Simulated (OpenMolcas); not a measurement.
# A workflow on CH3ClFIn (SMILES [CH3][In]([F])[Cl]), part 3 of 3

OpenMolcas 26.06.

### Step 6. An energy scan at MC-PDFT[tPBE](2,2)/ANO-R1 (sfX2C, RICD fitting) (run 5)

The input, step5.input:

```
>>> COPY $CurrDir/step2.RasOrb $Project.RasOrb
>>> ForEach K in (1, 2, 3, 4, 5, 6, 7, 8, 9)

&gateway
 coord
 $CurrDir/point$K.xyz
 basis
 ANO-R1
 group
 NoSym
 ricd

&seward

&rasscf
 fileorb
 $Project.RasOrb
 spin
 1
 nactel
 2 0 0
 inactive
 41
 ras2
 2
 orblisting
 Nothing

&mcpdft
 ksdft
 T:PBE
>>> EndDo
```

Run with:

```sh
$ export MOLCAS_MEM=1860
$ pymolcas step5.input > step5.log
```

Log:

```text
--- Start Module: gateway ---

                                              &GATEWAY

                       available to each process: 1.9 GB of memory, 1 thread

++    Symmetry information:
      ---------------------

                    Character Table for C1

                             E
                    a        1  x, y, xy, Rz, z, xz, Ry, yz, Rx, I
--

++    Basis set information:
      ----------------------

      Basis set label: C.ANO-R...3S2P1D.

      Electronic valence basis set:
      ------------------
      Associated Effective Charge   6.000000 au
      Associated Actual Charge      6.000000 au
      Nuclear Model: Finite nucleus - Gaussian distribution
        Gaussian exponent, Xi/bohr**(-2):  6.80775E+08

      Shell  nPrim  nBasis  Cartesian Spherical Contaminant
         s      12       3        X
         p       7       2        X
         d       3       1                 X

      Basis set label: IN.ANO-R...6S5P3D1F.

      Electronic valence basis set:
      ------------------
      Associated Effective Charge  49.000000 au
      Associated Actual Charge     49.000000 au
      Nuclear Model: Finite nucleus - Gaussian distribution
        Gaussian exponent, Xi/bohr**(-2):  1.95486E+08

      Shell  nPrim  nBasis  Cartesian Spherical Contaminant
         s      23       6        X
         p      18       5        X
         d      12       3                 X
         f       6       1                 X

      Basis set label: F.ANO-R...3S2P1D.

      Electronic valence basis set:
      ------------------
      Associated Effective Charge   9.000000 au
      Associated Actual Charge      9.000000 au
      Nuclear Model: Finite nucleus - Gaussian distribution
        Gaussian exponent, Xi/bohr**(-2):  5.35469E+08

      Shell  nPrim  nBasis  Cartesian Spherical Contaminant
         s      13       3        X
         p       8       2        X
         d       4       1                 X

      Basis set label: CL.ANO-R...4S3P1D.

      Electronic valence basis set:
      ------------------
      Associated Effective Charge  17.000000 au
      Associated Actual Charge     17.000000 au
      Nuclear Model: Finite nucleus - Gaussian distribution
        Gaussian exponent, Xi/bohr**(-2):  3.84638E+08

      Shell  nPrim  nBasis  Cartesian Spherical Contaminant
         s      17       4        X
         p      11       3        X
         d       7       1                 X

      Basis set label: H.ANO-R...2S1P.

      Electronic valence basis set:
      ------------------
      Associated Effective Charge   1.000000 au
      Associated Actual Charge      1.000000 au
      Nuclear Model: Finite nucleus - Gaussian distribution
        Gaussian exponent, Xi/bohr**(-2):  2.12482E+09

      Shell  nPrim  nBasis  Cartesian Spherical Contaminant
         s       7       2        X
         p       4       1        X
--

++    Molecular structure info:
      -------------------------

                    ************************************************
                    **** Cartesian Coordinates / bohr, angstrom ****
                    ************************************************

     Center  Label                x              y              z                     x              y              z
        1      C1              -0.377397       1.745200       0.766711             -0.199710       0.923520       0.405726
        2      IN2              1.099991      -1.651583      -0.766991              0.582090      -0.873980      -0.405874
        3      F3               4.357708      -2.126887      -1.134781              2.306000      -1.125500      -0.600500
        4      CL4             -1.015369      -5.209181      -2.186553             -0.537310      -2.756580      -1.157074
        5      H5              -1.741968       2.541908      -0.552507             -0.921810       1.345120      -0.292374
        6      H6              -1.323205       1.318689       2.545321             -0.700210       0.697820       1.346926
        7      H7               1.166698       3.066118       1.083996              0.617390       1.622520       0.573626

                    ***************************************
                    *    InterNuclear Distances / bohr    *
                    ***************************************

               1 C1            2 IN2           3 F3            4 CL4           5 H5            6 H6
    1 C1       0.000000
    2 IN2      4.009121        0.000000
    3 F3       6.405463        3.312689        0.000000
    4 CL4      7.582361        4.375661        6.283050        0.000000
    5 H5       2.058430        5.070316        7.703425        7.954712        0.000000
    6 H6       2.059106        5.066143        7.595256        8.068363        3.356809        0.000000
    7 H7       2.056630        5.068265        6.486356        9.161795        3.378354        3.374700

               7 H7
    7 H7       0.000000

                    *******************************************
                    *    InterNuclear Distances / angstrom    *
                    *******************************************

[... 161 lines left out ...]
      Convergence after 16 iterations
[... 12 lines left out ...]
      conf/sym  11     Coeff  Weight
[... 14 lines left out ...]
      RASSCF energy for state  1                  -6478.51233444
[... 42 lines left out ...]
      Dipole Moment (debye):
[... 133 lines left out ...]
      Wave function energy weight                0.00
[... 279 lines left out ...]
      Nuclear repulsion energy =  476.70263182
[... 90 lines left out ...]
      printout of CI-coefficients larger than  0.05 for root  1
[... 9 lines left out ...]
      *                                                    Final results                                                     *
[... 19 lines left out ...]
::    RASSCF root number  1 Total energy:  -6478.53186373
[... 106 lines left out ...]
      Spin density orbitals for root   1 are written to the SPDORB.1 file
[... 117 lines left out ...]
      Total MCPDFT energy for state   1                                 -6481.80434444
[... 297 lines left out ...]
      Convergence after 15 iterations
[... 12 lines left out ...]
      conf/sym  11     Coeff  Weight
[... 14 lines left out ...]
      RASSCF energy for state  1                  -6478.51891746
[... 42 lines left out ...]
      Dipole Moment (debye):
[... 133 lines left out ...]
      Wave function energy weight                0.00
[... 279 lines left out ...]
      Nuclear repulsion energy =  449.17717538
[... 90 lines left out ...]
      printout of CI-coefficients larger than  0.05 for root  1
[... 9 lines left out ...]
      *                                                    Final results                                                     *
[... 19 lines left out ...]
::    RASSCF root number  1 Total energy:  -6478.48294811
[... 105 lines left out ...]
      Spin density orbitals for root   1 are written to the SPDORB.1 file
[... 117 lines left out ...]
      Total MCPDFT energy for state   1                                 -6481.76009869
[... 297 lines left out ...]
      Convergence after 27 iterations
[... 12 lines left out ...]
      conf/sym  11     Coeff  Weight
[... 14 lines left out ...]
      RASSCF energy for state  1                  -6478.43958940
[... 42 lines left out ...]
      Dipole Moment (debye):
[... 132 lines left out ...]
      Wave function energy weight                0.00
[... 279 lines left out ...]
      Nuclear repulsion energy =  418.72228137
[... 90 lines left out ...]
      printout of CI-coefficients larger than  0.05 for root  1
[... 9 lines left out ...]
      *                                                    Final results                                                     *
[... 19 lines left out ...]
::    RASSCF root number  1 Total energy:  -6478.41131393
[... 106 lines left out ...]
      Spin density orbitals for root   1 are written to the SPDORB.1 file
[... 117 lines left out ...]
      Total MCPDFT energy for state   1                                 -6481.66599356
[... 297 lines left out ...]
      Convergence after 14 iterations
[... 12 lines left out ...]
      conf/sym  11     Coeff  Weight
[... 14 lines left out ...]
      RASSCF energy for state  1                  -6478.40137137
[... 42 lines left out ...]
      Dipole Moment (debye):
[... 132 lines left out ...]
      Wave function energy weight                0.00
[... 279 lines left out ...]
      Nuclear repulsion energy =  392.62490833
[... 90 lines left out ...]
      printout of CI-coefficients larger than  0.05 for root  1
[... 9 lines left out ...]
      *                                                    Final results                                                     *
[... 19 lines left out ...]
::    RASSCF root number  1 Total energy:  -6478.39885744
[... 107 lines left out ...]
      Spin density orbitals for root   1 are written to the SPDORB.1 file
[... 117 lines left out ...]
      Total MCPDFT energy for state   1                                 -6481.63220460
[... 297 lines left out ...]
      Convergence after 10 iterations
[... 12 lines left out ...]
      conf/sym  11     Coeff  Weight
[... 14 lines left out ...]
      RASSCF energy for state  1                  -6478.39834367
[... 42 lines left out ...]
      Dipole Moment (debye):
[... 50 lines left out ...]
      NBO located      1.000 non-bonded electrons on atom IN2
      NBO located      1.000 non-bonded electrons on atom IN2
      NBO located      1.000 non-bonded electrons on atom IN2
      NBO located      1.000 non-bonded electrons on atom IN2
      NBO located      1.000 non-bonded electrons on atom IN2
      NBO located      1.000 non-bonded electrons on atom IN2
      NBO located      1.000 non-bonded electrons on atom IN2
      NBO located      1.000 non-bonded electrons on atom IN2
      NBO located      1.000 non-bonded electrons on atom IN2
      NBO located      1.000 non-bonded electrons on atom IN2
      NBO located      1.000 non-bonded electrons on atom IN2
      NBO located      1.000 non-bonded electrons on atom IN2
      NBO located      1.000 non-bonded electrons on atom F3
      NBO located      1.001 non-bonded electrons on atom F3
      NBO located      1.016 non-bonded electrons on atom F3
      NBO located      0.999 non-bonded electrons on atom CL4
      NBO located      1.000 non-bonded electrons on atom CL4
      NBO located      1.000 non-bonded electrons on atom CL4
      NBO located      1.000 non-bonded electrons on atom CL4
      NBO located      1.000 non-bonded electrons on atom CL4
      The remaining   10.548 electrons are to be considered as diffuse
--

--

      Average orbitals are written to the RASORB file
      Natural orbitals for root   1 are written to the RASORB.1 file
      Spin density orbitals for root   1 are written to the SPDORB.1 file

--- Stop Module: rasscf /rc=_RC_ALL_IS_WELL_ ---
--- Module rasscf spent 7 seconds ---

--- Start Module: mcpdft ---

                                              &MCPDFT

                       available to each process: 1.9 GB of memory, 1 thread

 ###############################################################################
 ###    WARNING: Deprecation warning: KSDF should be replaced                ###
 ###    with FUNC keyword                                                    ###
 ###############################################################################

++    Wave function specifications:
      -----------------------------

      Number of closed shell electrons          82
      Number of electrons in active shells       2
      Max number of holes in RAS1 space          0
      Max nr of electrons in RAS3 space          0
      Number of inactive orbitals               41
      Number of active orbitals                  2
      Number of secondary orbitals              61
      Spin quantum number                      0.0
      State symmetry                             1
      Number of CSFs                             3
      Number of RASSCF root(s) available         1
--

++    Orbital specifications:
      -----------------------

      Symmetry species                           1
                                                 a
      Frozen orbitals                            0
      Inactive orbitals                         41
      Active orbitals                            2
      RAS1 orbitals                              0
      RAS2 orbitals                              2
      RAS3 orbitals                              0
      Secondary orbitals                        61
      Deleted orbitals                           0
      Number of basis functions                104
--

++    MCPDFT specifications:
      ----------------------

      Cholesky decomposition                     On
      Type of calculation                        MC-PDFT
      On-Top Functional                          T:PBE
      Exchange scaling factor                    1.00
      Correlation scaling factor                 1.00
      Wave function energy weight                0.00
--

      Numerical integration parameters
      --------------------------------
      Radial quadrature type:                         MHL
      Size of radial grid:                            75
      Lebedev angular grid:                           29
      Angular grid pruned with the crowding factor:  3.00E+00
                                 and fading factor:  6.00E+00
      Screening threshold for integral computation:   1.00E-11
      Radial quadrature accuracy:                     1.00E-25
      Maximum batch size:                             128
      AO values are stored on disk

++    DFT functional specifications:
      ------------------------------
      Using Libxc version: 6.2.2
      Please cite the following reference:
      S. Lehtola, C. Steigemann, M. J.T. Oliveira, and M. A.L. Marques.,  SoftwareX 7, 1–5 (2018) doi:10.1016/j.softx.2017.11.002

      * Perdew, Burke & Ernzerhof
        - J. P. Perdew, K. Burke, and M. Ernzerhof.,  Phys. Rev. Lett. 77, 3865 (1996) doi:10.1103/PhysRevLett.77.3865
        - J. P. Perdew, K. Burke, and M. Ernzerhof.,  Phys. Rev. Lett. 78, 1396 (1997) doi:10.1103/PhysRevLett.78.1396
      * Perdew, Burke & Ernzerhof
        - J. P. Perdew, K. Burke, and M. Ernzerhof.,  Phys. Rev. Lett. 77, 3865 (1996) doi:10.1103/PhysRevLett.77.3865
        - J. P. Perdew, K. Burke, and M. Ernzerhof.,  Phys. Rev. Lett. 78, 1396 (1997) doi:10.1103/PhysRevLett.78.1396
--
   File JOBOLD not found -- use JOBIPH.
      The MO-coefficients are taken from the file:
      JOBIPH
 Reference MC-SCF energies taken from JOBIPH

++    MC-PDFT RESULTS, STATE 0001
      ---------------------------

      MCSCF reference energy                                            -6478.39834367

      Integrated total density:                                                 84.000
      Integrated alpha density before functional transformation:                42.000
      Integrated  beta density before functional transformation:                42.000
      Integrated alpha density  after functional transformation:                42.998
      Integrated  beta density  after functional transformation:                41.002
      Integrated alpha tau     before functional transformation:                 0.000
      Integrated  beta tau     before functional transformation:                 0.000
      Integrated alpha tau      after functional transformation:                 0.000
      Integrated  beta tau      after functional transformation:                 0.000
      NOTE:
      Densities after transformation are intermediate quantities
      and should not be interpreted as real spin densities

      Exchange energy scaling factor                                          1.000000
      Correlation energy scaling factor                                       1.000000

      Integrated alpha exchange energy                                     -101.719503
      Integrated beta  exchange energy                                     -100.515206
      Integrated  correlation   energy                                       -3.847696

      Nuclear Repulsion energy                                            379.38902662
      CASSCF contribution energy                                        -6275.54843075
      On-top energy                                                      -206.08240443

      Total MCPDFT energy for state   1                                 -6481.63083519
--

::    MCPDFT root number  1 Total energy:  -6481.63083519

--- Stop Module: mcpdft /rc=_RC_ALL_IS_WELL_ ---
--- Module mcpdft spent 1 second ---

>>> END FOREACH

.##################.
.# Happy landing! #.
.##################.

    Timing: Wall=309.12 User=284.44 System=23.19
```

It took 5.2 min on 1 thread of AMD EPYC 7R43 (Zen 3), shared host; peak memory 0.28 GiB.

The scan, from its lowest point:

```tsv
F3–In2 (Å)	energy (kJ/mol)
1.753	51.5
1.947	0.0
2.142	30.0
2.434	116.2
2.824	232.6
3.310	363.2
3.895	432.0
4.674	452.0
5.842	455.5
```

### Step 7. Outcome

This closing draws on all 3 parts.

```
                                                   quantity           value
                             run 1, HF/ANO-R0: total energy  -6478.02639 Eh
                            run 1, HF/ANO-R0: dipole moment          1.79 D
                              run 1, HF/ANO-R0: HOMO energy       -10.73 eV
                              run 1, HF/ANO-R0: LUMO energy         1.43 eV
                            run 1, HF/ANO-R0: HOMO–LUMO gap        12.16 eV
                    run 2, CASSCF(2,2)/ANO-R1: total energy  -6478.53186 Eh
  run 2, CASSCF(2,2)/ANO-R1: dipole moment (CASSCF density)          4.10 D
       run 3, CASPT2(2,2)/ANO-R1: lowest energy of the scan  -6479.37732 Eh
    run 4, SC-NEVPT2(2,2)/ANO-R1: lowest energy of the scan  -6479.37778 Eh
run 5, MC-PDFT[tPBE](2,2)/ANO-R1: lowest energy of the scan  -6481.80434 Eh
```

In words: Mulliken charges (run 1, HF/ANO-R0) run from -1.07 on C1 to +1.06 on In2; they depend strongly on the basis. Mulliken charges (run 2, CASSCF(2,2)/ANO-R1) run from -0.55 on C1 to +1.23 on In2.
